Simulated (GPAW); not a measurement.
# CoW3 (Pm-3m) in GPAW: settings compared, part 2 of 2

GPAW 26.7.0. The steps go on from the part before.

### Step 5. Relaxation of cell and atoms, PBEsol+D3(BJ)+ATM, collinear spin, ferromagnetic start

File run.py:

```python
from ase import Atoms
from ase.calculators.mixing import SumCalculator
from ase.filters import FrechetCellFilter
from ase.io import write
from ase.optimize import BFGS
from dftd3.ase import DFTD3
from gpaw import GPAW, PW, setup_paths

setup_paths.insert(0, '.')

atoms = Atoms(['W', 'W', 'W', 'Co'],
              cell=[[3.907351, 0.0, 0.0],
                    [0.0, 3.907351, 0.0],
                    [0.0, 0.0, 3.907351]],
              scaled_positions=[[0.5, 0.5, 0.0],
                                [0.5, 0.0, 0.5],
                                [0.0, 0.5, 0.5],
                                [0.0, 0.0, 0.0]],
              pbc=True)
atoms.set_initial_magnetic_moments([0.0, 0.0, 0.0, 2.0])

calc = GPAW(mode=PW(600),
            xc='PBEsol',
            kpts={'size': (5, 5, 5), 'gamma': True},
            occupations={'name': 'fermi-dirac', 'width': 0.05},
            nbands=46,
            convergence={'density': 1e-05, 'forces': 0.0001},
            maxiter=150,
            txt='gpaw.txt')
atoms.calc = SumCalculator([calc, DFTD3(damping='d3bj', params_tweaks=dict(method='pbesol', atm=True))])
opt = BFGS(FrechetCellFilter(atoms), trajectory='relax.traj', logfile='-')
done = opt.run(fmax=0.02, steps=60)
calc.write('gs.gpw')
write('result.traj', atoms)
print('Converged:', done)
print('Cell:', atoms.cell.cellpar().round(4))
print('Volume:', round(atoms.get_volume(), 4))
print(atoms.get_scaled_positions().round(5))
```

Potentials or basis: PAW data sets generated in the run's folder for this functional, pw.

Command:

```
> gpaw-setup -f PBEsol Co W
> OMP_NUM_THREADS=1 python run.py
```

gpaw.txt:

```text
__  _  _
 | _ |_)|_||  |
 |__||  | ||/\| - 26.7.0

Input parameters:
  mode=PW(ecut=600.0),
  convergence={'density': 1e-05, 'forces': 0.0001},
  kpts=MonkhorstPack(size=(5, 5, 5), gamma=True),
  maxiter=150,
  nbands=46,
  occupations=Occupations(name='fermi-dirac', width=0.05),
  xc=XC(name='PBEsol')

Diagonalizing LCAO Hamiltonian
Converting LCAO to pw mode
   .---------.
  /|         |
 * |         |
 | |         |
 |W|         |
 | .--W------.
 |/    W    /
 Co--------*

Atoms  # Å, Bohr magnetons
|   | symbol |        x |        y |        z |    initial magnetic moments |
[... 891 lines left out ...]
| 0 |      W |  1.916587 | 1.916587 |  0.000000 | ( 0.0000,  0.0000,  0.0530) |
| 1 |      W |  1.916587 | 0.000000 |  1.916587 | ( 0.0000,  0.0000,  0.0530) |
| 2 |      W | -0.000000 | 1.916587 |  1.916587 | ( 0.0000,  0.0000,  0.0530) |
| 3 |     Co | -0.000000 | 0.000000 | -0.000000 | ( 0.0000,  0.0000,  0.6243) |

Unit cell  # Å
| periodic |         x |        y |        z |  lengths |    angles |
|----------|-----------|----------|----------|----------|-----------|
|      yes |  3.833173 | 0.000000 | 0.000000 | 3.833173 | 90.000000 |
|      yes |  0.000000 | 3.833173 | 0.000000 | 3.833173 | 90.000000 |
|      yes | -0.000000 | 0.000000 | 3.833173 | 3.833173 | 90.000000 |

Number of symmetries: 48
Symmetry operations  # r_c * U_cc + t_c -> r_c
|    | kind |            matrix            |
|----|------|------------------------------|
|  0 |  E   |  1, 0, 0,  0, 1, 0,  0, 0, 1 |
|  1 |  σ   |  1, 0, 0,  0, 1, 0,  0, 0,-1 |
|  2 |  σ   |  1, 0, 0,  0, 0, 1,  0, 1, 0 |
|  3 |  C4  |  1, 0, 0,  0, 0, 1,  0,-1, 0 |
|  4 |  C4  |  1, 0, 0,  0, 0,-1,  0, 1, 0 |
|  5 |  σ   |  1, 0, 0,  0, 0,-1,  0,-1, 0 |
|  6 |  σ   |  1, 0, 0,  0,-1, 0,  0, 0, 1 |
|  7 |  C2  |  1, 0, 0,  0,-1, 0,  0, 0,-1 |
|  8 |  σ   |  0, 1, 0,  1, 0, 0,  0, 0, 1 |
[... 242 lines left out ...]
No gap
No difference between direct/indirect transitions

Stress tensor  # eV/Ang^3
|         x |         y |         z |
|-----------|-----------|-----------|
| -0.037790 | -0.000000 |  0.000000 |
| -0.000000 | -0.037790 |  0.000000 |
|  0.000000 |  0.000000 | -0.037790 |

Forces  # eV/Ang
|       x |        y |        z |
|---------|----------|----------|
| 0.00000 |  0.00000 | -0.00000 |  # W    0
| 0.00000 |  0.00000 |  0.00000 |  # W    1
| 0.00000 | -0.00000 |  0.00000 |  # W    2
| 0.00000 | -0.00000 |  0.00000 |  # Co   3

# Writing to gs.gpw (mode='')
```

Run time: 4 min. Hardware: 1 thread of Arm Neoverse V1, shared host; peak memory 0.25 GiB.

Results:

| Item | Value |
| --- | --- |
| Free energy | -47.6063 eV |
| Relaxed volume | 14.08 Å³/atom |
| Relaxed cell | a = 3.833 Å, b = 3.833 Å, c = 3.833 Å, α = 90.00°, β = 90.00°, γ = 90.00° |
| Space group after relaxing (to 0.05 Å) | Pm-3m (No. 221) |
| Energy gained by relaxing | 40.9 meV/atom |
| Ionic steps | 4 |
| Pressure after relaxing | -0.1 GPa |
| Band gap on the k mesh | none (metal or under the smearing width) |
| Net moment | 0.85 μB per cell |
| Site moments | W +0.05; Co +0.64 μB |
| Dispersion energy per atom | -0.604 eV |

The path:
| step | energy change (eV) | largest force (eV/Å) | pressure (GPa) | volume (Å³) |
| --- | --- | --- | --- | --- |
| 1 | 0.0000 | 0.0000 | -15.68 | 59.66 |
| 2 | -0.0773 | 0.0000 | -11.86 | 58.73 |
| 3 | -0.1624 | 0.0000 | 1.10 | 56.11 |
| 4 | -0.1637 | 0.0000 | -0.06 | 56.32 |

Final structure:
```
W Co
1.0
     3.83317    0.00000    0.00000
     0.00000    3.83317    0.00000
     0.00000    0.00000    3.83317
W Co
3 1
Direct
  0.50000 0.50000 0.00000
  0.50000 0.00000 0.50000
  0.00000 0.50000 0.50000
  0.00000 0.00000 0.00000
```

Caveat: each step starts from the last one's moments, so a moment once lost doesn't come back; the real-space grid changes only in steps as the cell moves; pairwise dispersion overbinds metals, which lowers pressure and volume. Spin-orbit coupling is left out, which matters for the levels of W.

### Step 6. Relaxation of cell and atoms, PBEsol+D4, collinear spin, ferromagnetic start

Edit run.py of step 5 so:

```diff
@@ -5,3 +5,3 @@
 from ase.optimize import BFGS
-from dftd3.ase import DFTD3
+from dftd4.ase import DFTD4
 from gpaw import GPAW, PW, setup_paths
@@ -29,3 +29,3 @@
             txt='gpaw.txt')
-atoms.calc = SumCalculator([calc, DFTD3(damping='d3bj', params_tweaks=dict(method='pbesol', atm=True))])
+atoms.calc = SumCalculator([calc, DFTD4(method='pbesol')])
 opt = BFGS(FrechetCellFilter(atoms), trajectory='relax.traj', logfile='-')
```

Potentials or basis: PAW data sets generated in the run's folder for this functional, pw.

Command:

```
> gpaw-setup -f PBEsol Co W
> OMP_NUM_THREADS=1 python run.py
```

gpaw.txt:

```text
__  _  _
 | _ |_)|_||  |
 |__||  | ||/\| - 26.7.0

Input parameters:
  mode=PW(ecut=600.0),
  convergence={'density': 1e-05, 'forces': 0.0001},
  kpts=MonkhorstPack(size=(5, 5, 5), gamma=True),
  maxiter=150,
  nbands=46,
  occupations=Occupations(name='fermi-dirac', width=0.05),
  xc=XC(name='PBEsol')

Diagonalizing LCAO Hamiltonian
Converting LCAO to pw mode
   .---------.
  /|         |
 * |         |
 | |         |
 |W|         |
 | .--W------.
 |/    W    /
 Co--------*

Atoms  # Å, Bohr magnetons
[... 891 lines left out ...]
|---|--------|-----------|-----------|-----------|-----------------------------|
| 0 |      W |  1.921096 |  1.921096 | -0.000000 | ( 0.0000,  0.0000,  0.0538) |
| 1 |      W |  1.921096 | -0.000000 |  1.921096 | ( 0.0000,  0.0000,  0.0538) |
| 2 |      W | -0.000000 |  1.921096 |  1.921096 | ( 0.0000,  0.0000,  0.0538) |
| 3 |     Co | -0.000000 | -0.000000 |  0.000000 | ( 0.0000,  0.0000,  0.6505) |

Unit cell  # Å
| periodic |         x |         y |         z |  lengths |    angles |
|----------|-----------|-----------|-----------|----------|-----------|
|      yes |  3.842191 | -0.000000 | -0.000000 | 3.842191 | 90.000000 |
|      yes | -0.000000 |  3.842191 | -0.000000 | 3.842191 | 90.000000 |
|      yes | -0.000000 | -0.000000 |  3.842191 | 3.842191 | 90.000000 |

Number of symmetries: 48
Symmetry operations  # r_c * U_cc + t_c -> r_c
|    | kind |            matrix            |
|----|------|------------------------------|
|  0 |  E   |  1, 0, 0,  0, 1, 0,  0, 0, 1 |
|  1 |  σ   |  1, 0, 0,  0, 1, 0,  0, 0,-1 |
|  2 |  σ   |  1, 0, 0,  0, 0, 1,  0, 1, 0 |
|  3 |  C4  |  1, 0, 0,  0, 0, 1,  0,-1, 0 |
|  4 |  C4  |  1, 0, 0,  0, 0,-1,  0, 1, 0 |
|  5 |  σ   |  1, 0, 0,  0, 0,-1,  0,-1, 0 |
|  6 |  σ   |  1, 0, 0,  0,-1, 0,  0, 0, 1 |
|  7 |  C2  |  1, 0, 0,  0,-1, 0,  0, 0,-1 |
|  8 |  σ   |  0, 1, 0,  1, 0, 0,  0, 0, 1 |
[... 242 lines left out ...]
No gap
No difference between direct/indirect transitions

Stress tensor  # eV/Ang^3
|         x |         y |         z |
|-----------|-----------|-----------|
| -0.023925 |  0.000000 |  0.000000 |
|  0.000000 | -0.023925 | -0.000000 |
|  0.000000 | -0.000000 | -0.023925 |

Forces  # eV/Ang
|        x |       y |        z |
|----------|---------|----------|
|  0.00000 | 0.00000 | -0.00000 |  # W    0
|  0.00000 | 0.00000 |  0.00000 |  # W    1
| -0.00000 | 0.00000 |  0.00000 |  # W    2
| -0.00000 | 0.00000 |  0.00000 |  # Co   3

# Writing to gs.gpw (mode='')
```

stdout:

```text
Step          Energy          fmax
BFGS:    0      -46.585946        1.272940
BFGS:    1      -46.644331        0.947395
BFGS:    2      -46.709070        0.074099
BFGS:    3      -46.709819        0.003891
Converged: True
Cell: [ 3.8422  3.8422  3.8422 90.     90.     90.    ]
Volume: 56.7201
[[0.5 0.5 0. ]
 [0.5 0.  0.5]
 [0.  0.5 0.5]
 [0.  0.  0. ]]
```

Wall time 4.1 min (1 thread of Arm Neoverse V1, shared host); peak memory 0.25 GiB.

Results:

- Free energy: -46.7294 eV
- Relaxed volume: 14.18 Å³/atom
- Relaxed cell: a = 3.842 Å, b = 3.842 Å, c = 3.842 Å, α = 90.00°, β = 90.00°, γ = 90.00°
- Space group after relaxing (to 0.05 Å): Pm-3m (No. 221)
- Energy gained by relaxing: 31.0 meV/atom
- Ionic steps: 4
- Pressure after relaxing: 0.0 GPa
- Band gap on the k mesh: none (metal or under the smearing width)
- Net moment: 0.88 μB per cell
- Site moments: W +0.05; Co +0.66 μB
- Dispersion energy per atom: -0.382 eV

Step by step:
```csv
step,energy change (eV),largest force (eV/Å),pressure (GPa),volume (Å³)
1,0.0000,0.0000,-13.68,59.66
2,-0.0584,0.0000,-10.32,58.85
3,-0.1231,0.0000,0.84,56.56
4,-0.1239,0.0000,-0.04,56.72
```

Final structure:
```xyz
4
Lattice="3.8422 0.0000 0.0000 0.0000 3.8422 0.0000 0.0000 0.0000 3.8422" Properties=species:S:1:pos:R:3 pbc="T T T"
W     1.9211    1.9211    0.0000
W     1.9211    0.0000    1.9211
W     0.0000    1.9211    1.9211
Co    0.0000    0.0000    0.0000
```

Caveat: each step starts from the last one's moments, so a moment once lost doesn't come back; the real-space grid changes only in steps as the cell moves; pairwise dispersion overbinds metals, which lowers pressure and volume.

### Step 7. Summary

| level | gap on the mesh (eV) | pressure (GPa) | moment (μB) | relaxed volume (Å³/atom) |
| --- | --- | --- | --- | --- |
| PBEsol | none | 0.0 | 0.93 | 14.36 |
| PBEsol+D3 | none | -0.1 | 0.85 | 14.05 |
| PBEsol+D3(BJ) | none | -0.1 | 0.83 | 14.01 |
| PBEsol+D3(BJ)+ATM | none | -0.1 | 0.85 | 14.08 |
| PBEsol+D4 | none | 0.0 | 0.88 | 14.18 |

Alike in all rows: task relaxation of cell and atoms; potentials or basis PAW data sets generated in the run's folder for this functional, pw; spin collinear, ferromagnetic start; cell relaxed; k mesh 5 × 5 × 5; cutoff (eV) 600; smearing fermi-dirac 0.05 eV.

Caveats: each step starts from the last one's moments, so a moment once lost doesn't come back; the real-space grid changes only in steps as the cell moves; pairwise dispersion overbinds metals, which lowers pressure and volume (some runs).

Absolute energies hang on the potentials; compare differences alone.
